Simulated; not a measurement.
# Co: spin states

Aim: hold the cell of Co and change the physics step by step: no spin polarisation; the two moments start opposed.

Program: an electronic-structure code. Level of theory: DFT, at the level named in each step. These are calculated values, not measurements.

## Step 1: The structure to begin with

Symmetry: P6_3/mmc, No. 194, hexagonal system. The conventional cell has a = 2.519 Å, b = 2.519 Å, c = 4.091 Å, α = 90.00°, β = 90.00°, γ = 120.00°. Around Co (site symmetry -6m2) lie 12 Co at 2.51 to 2.52 Å.

Coordinates:

```cif
data_structure
_symmetry_space_group_name_H-M 'P6_3/mmc'
_symmetry_Int_Tables_number 194
_cell_length_a 2.5190
_cell_length_b 2.5190
_cell_length_c 4.0910
_cell_angle_alpha 90.000
_cell_angle_beta 90.000
_cell_angle_gamma 120.000
_cell_volume 22.48
loop_
_atom_site_label
_atom_site_type_symbol
_atom_site_symmetry_multiplicity
_atom_site_Wyckoff_symbol
_atom_site_fract_x
_atom_site_fract_y
_atom_site_fract_z
_atom_site_occupancy
Co1 Co 2 c 0.33333 0.66667 0.25000 1
```

The file gives the conventional cell by its symmetry; the runs use the cell typed in the input.

The geometry is a database entry used as it stands. It may stem from high pressure or temperature, or be incomplete, so it serves as a test cell.

Atoms are numbered in the order of the input: Co1, Co2.

## Step 2: No spin polarisation, LAPW

input.yaml reads:

```yaml
crystal:
  lattice:
    - [2.5190008694, 0.0, 0.0]
    - [-1.2595004347, 2.1815187451, 0.0]
    - [0.0, 0.0, 4.091]
  atoms:
    - { symbol: Co, position: [0.3333333333, 0.6666666667, 0.25] }
    - { symbol: Co, position: [0.6666666667, 0.3333333333, 0.75] }
kpoints:
  mp_grid: { grid: [19, 19, 10] }
scf:
  occupations: { method: fermi_dirac, width: 0.08 }
hamiltonian:
  xc: pbe
  pseudopotentials: { kind: all_electron, lapw: { basis_error: 0.001 } }
output:
  forces: true
  stress: true
  eigenvalues: true
  dos: { projected: true, de: 0.2, e_range: [-14, 8] }
```

Standard output (excerpt; [...] marks lines left out):

```text
Co: projections on atomic orbitals take those of the free atom 1s2 2s2 2p6 3s2 3p6 3d7 4s2, of charge +0.00 (hamiltonian.pseudopotentials.projection_atoms)
LAPW: plane waves up to 8.908 Å⁻¹, error target 1.0e-3 eV per atom; small_component_spin mean_spin; Co in spheres of 1.255 Å, 17 of its electrons in bands, Dirac shells []
[...]
Pseudopotentials: kind: all_electron
Pseudopotential: Co, LAPW, valence charge 17, Koelling and Harmon's equation, gaussian nucleus
Functional definition: PBE
[...]
Crystal: 2 atoms, lattice volume = 22.481 Å³
Basis set: ecut = 302.3176378308619 eV, 287 PW (Γ), exchange–correlation at level 2
[...]
SCF iter   7: F=-75834.676352 eV  HF=-75834.676352 eV  |F-HF|=6.74e-9  |Δ(HF+E_count)|=   1.63e-7  Δρ=7.14e-6  dr2=4.31e-9  ethr=3.11e-10  ⟨swp⟩=2.0  Hψ=15053  notcnv=0
[...]
SCF converged after 7 iterations
Free energy (F): -75834.676352 eV
[...]
E sigma→0 (E₀):  -75834.610975 eV
Entropy (-TS):   -0.130755 eV (-65.378 meV/atom)
Fermi energy:    18.180276 eV
[...]
--- Forces (eV/Å), atoms counted from 1 ---
  atom   1  Co     0.00000000     0.00000000     0.00000000
  atom   2  Co     0.00000000    -0.00000000     0.00000000
[...]
--- Stress (GPa, compression-positive) ---
      -16.458245      -0.000000       0.000000
        0.000000     -16.458245       0.000000
        0.000000       0.000000     -18.559722
  P = ⅓ Tr σ = -17.1587 GPa (-171.587 kbar)
--- Band table (eV; the first three rows and the last of 240) ---
[... band rows left out ...]
[...]
```

It took 21 s on 1 thread, shared host.

Result: pressure -17.16 GPa; no gap.

## Step 3: No spin polarisation, PAW

input.yaml: that of step 2 with these lines changed.

```diff
@@ -14,3 +14,3 @@
   xc: pbe
-  pseudopotentials: { kind: all_electron, lapw: { basis_error: 0.001 } }
+  pseudopotentials: { kind: paw }
 output:
@@ -19,2 +19,2 @@
   eigenvalues: true
-  dos: { projected: true, de: 0.2, e_range: [-14, 8] }
+  efg: { contact_densities: true }
```

Standard output:

```text
Engine: dft
Pseudopotentials: kind: paw
Pseudopotential: Co, paw, valence charge 17, recommended cutoff 420 eV (normal)
[... 1 set-up line as earlier in the session ...]
  parameter kappa = 0.804
  parameter beta = 0.06672455060314922
  exchange = pbe_x(kappa = kappa, mu = beta*pi^2/3)
  correlation = pbe_c(beta = beta)
Crystal: 2 atoms, lattice volume = 22.481 Å³
Basis set: ecut = 420 eV, 451 PW (Γ), exchange–correlation on 36×36×60 points (8 copies of the dense FFT grid, shifted against one another)
Bands: 21, of which v1, the nominal top of the filled ones, is band 17 counted from 1 (16 counted from 0)
Symmetry: 24 space group operations
Space group: P63/mmc (ITA 194), of the structure as read, at distance tolerance 2.8e-5 Å
k-points: 240 of 3610
Non-local potential: Co, projectors of the file, l = 0: 3, l = 1: 2, l = 2: 3, l = 3: 1
PAW form: soft (Blöchl's): semilocal exchange-correlation on the pseudo side does not see the compensation charge
PAW one-centre angular grid: Co, 590 points (default); XC on 64 Gauss nodes
Initial density: superposition of atomic densities (neutral atoms: chi_scale 0, normalization atom), corrected by the library's trained network
Initial wavefunctions: pseudopotential atomic-orbital guess
Functional: x = pbe(κ = 0.804, μ = 0.2195149727645171), c = pbe(β = 0.06672455060314922)
SCF iter   1: F=—  HF=-10251.819500 eV  |F-HF|=—  |Δ(HF+E_count)|=         —  Δρ=3.73e-3  dr2=7.38e-4  ethr=1.77e-3  ⟨swp⟩=4.4  Hψ=18579  notcnv=0
preconditioner: auto → none  [metal: Δε(μ)=0.000 eV  Ē_g=5.672 eV  σ=0.080 eV  W_gap=0.00  n_scr=8 (ndim 8)  ℏωp=33.2 eV  f_vac=0.000  D(μ)=6.26/eV (n_scr^D=134)  sad-step TF]
SCF iter   2: F=—  HF=-10251.820687 eV  |F-HF|=—  |Δ(HF+E_count)|=   1.19e-3  Δρ=2.14e-3  dr2=2.40e-4  ethr=2.17e-6  ⟨swp⟩=2.1  Hψ=11169  notcnv=0
SCF iter   3: F=—  HF=-10251.820972 eV  |F-HF|=—  |Δ(HF+E_count)|=   2.84e-4  Δρ=2.06e-4  dr2=3.34e-6  ethr=7.05e-7  ⟨swp⟩=2.1  Hψ=6908  notcnv=0
SCF iter   4: F=—  HF=-10251.820972 eV  |F-HF|=—  |Δ(HF+E_count)|=   1.79e-7  Δρ=8.57e-5  dr2=3.96e-7  ethr=9.81e-9  ⟨swp⟩=2.0  Hψ=7025  notcnv=0
iter 5 did not close the SCF: its close was put off for the readings that it lacked (scf_convergence_deferred on its scf_iter line)
SCF iter   5: F=-10251.820972 eV  HF=-10251.820972 eV  |F-HF|=9.95e-8  |Δ(HF+E_count)|=   3.79e-8  Δρ=4.50e-5  dr2=9.93e-8  ethr=1.16e-9  ⟨swp⟩=2.6  Hψ=9185  notcnv=0
SCF iter   6: F=-10251.820972 eV  HF=-10251.820972 eV  |F-HF|=1.74e-8  |Δ(HF+E_count)|=   3.28e-8  Δρ=1.75e-5  dr2=1.74e-8  ethr=2.92e-10  ⟨swp⟩=2.6  Hψ=15756  notcnv=0
SCF 1 converged in 6 iterations: F = -10251.820972 eV  dr2 = 1.74e-8
SCF converged after 6 iterations
Free energy (F): -10251.820972 eV
Harris-Foulkes:  -10251.820972 eV  (|F-HF|=1.74e-8)
Internal energy: -10251.690370 eV  (E = F + TS)
E sigma→0 (E₀):  -10251.755671 eV
Entropy (-TS):   -0.130602 eV (-65.301 meV/atom)
Fermi energy:    17.804571 eV
--- Per-component energies (eV) ---
  E_band       = -513.351316
  E_kinetic    = 905.777305
  E_local      = -5763.719015  (includes V_loc(G=0)·N_el)
  E_nonlocal   = 906.265976
  E_hartree    = 2410.947837
  E_xc         = -317.277431
  E_vxc        = -409.382759  (∫ρ·V_xc dr)
  E_paw        = -3028.226115  (= ΣΔE_a)
  E_vpaw       = -974.194327  (= ΣTr[D̂ρ^β])
  E_aug_tail   = 0.000171  (compensation charges beyond the density's cutoff)
  E_ewald      = -5365.459098
  E_smearing   = -0.130602  (= −TS)
  E_closure    = 0.000000  (closes the sum)
  Σ components = -10251.820972   (vs F -10251.820972, Δ=0.00e0)
--- Forces (eV/Å), atoms counted from 1 ---
  atom   1  Co    -0.00000000     0.00000000     0.00000000
  atom   2  Co    -0.00000000    -0.00000000     0.00000000
  max |Σ_I F_I| component: 4.63e-18 eV/Å
--- Stress (GPa, compression-positive) ---
      -16.389529       0.000000       0.000000
        0.000000     -16.389529       0.000000
        0.000000       0.000000     -18.476391
  P = ⅓ Tr σ = -17.0851 GPa (-170.851 kbar)
--- PAW observables at the nuclei: V_zz in 10²¹ V/m², potentials from the cell's mean, atoms counted from 1 ---
  atom   1  Co V_zz =    +0.221881   η = 0.0000   by run symmetry: allowed
            electrostatic potential = -3391.946430 V   contact ρ = 114694.809288 e/Å³
  atom   2  Co V_zz =    +0.221881   η = 0.0000   by run symmetry: allowed
            electrostatic potential = -3391.946430 V   contact ρ = 114694.809288 e/Å³
--- Band table (eV; the first three rows and the last of 240) ---
  k-point 0: bands = ["-77.2045", "-77.1552", "-40.6144", "-40.3459", "-40.3459", "-40.3165", "-40.3030", "-40.3030", "9.0822", "13.3291", "16.0658", "16.1255", "16.1255", "16.4413", "16.4413", "16.8160", "16.8160", "17.6665", "17.9069", "17.9069", "24.2914"]
  k-point 1: bands = ["-77.2031", "-77.1563", "-40.6072", "-40.3448", "-40.3448", "-40.3239", "-40.3040", "-40.3040", "9.1804", "13.2832", "16.0381", "16.0986", "16.0986", "16.4137", "16.4137", "16.8786", "16.8786", "17.3308", "17.9020", "17.9020", "24.8471"]
  k-point 2: bands = ["-77.1997", "-77.1599", "-40.5863", "-40.3453", "-40.3418", "-40.3418", "-40.3071", "-40.3071", "9.4713", "13.1069", "15.9602", "16.0481", "16.0481", "16.3399", "16.3399", "16.6318", "17.0325", "17.0325", "17.8805", "17.8805", "26.2409"]
  k-point 239: bands = ["-77.1450", "-77.1450", "-40.5448", "-40.5448", "-40.4743", "-40.4743", "-40.3676", "-40.3676", "14.6390", "14.6390", "14.9641", "14.9641", "15.5980", "15.5980", "16.8208", "16.8208", "17.9524", "17.9524", "23.3103", "23.3103", "25.4996"]
```

Run time: 3.4 s. Hardware: 1 thread, shared host.

Read from it: pressure -17.09 GPa; no gap; Vzz Co1 0.22 (η = 0.00) (10²¹ V/m²).

[end of part 1 of 4]
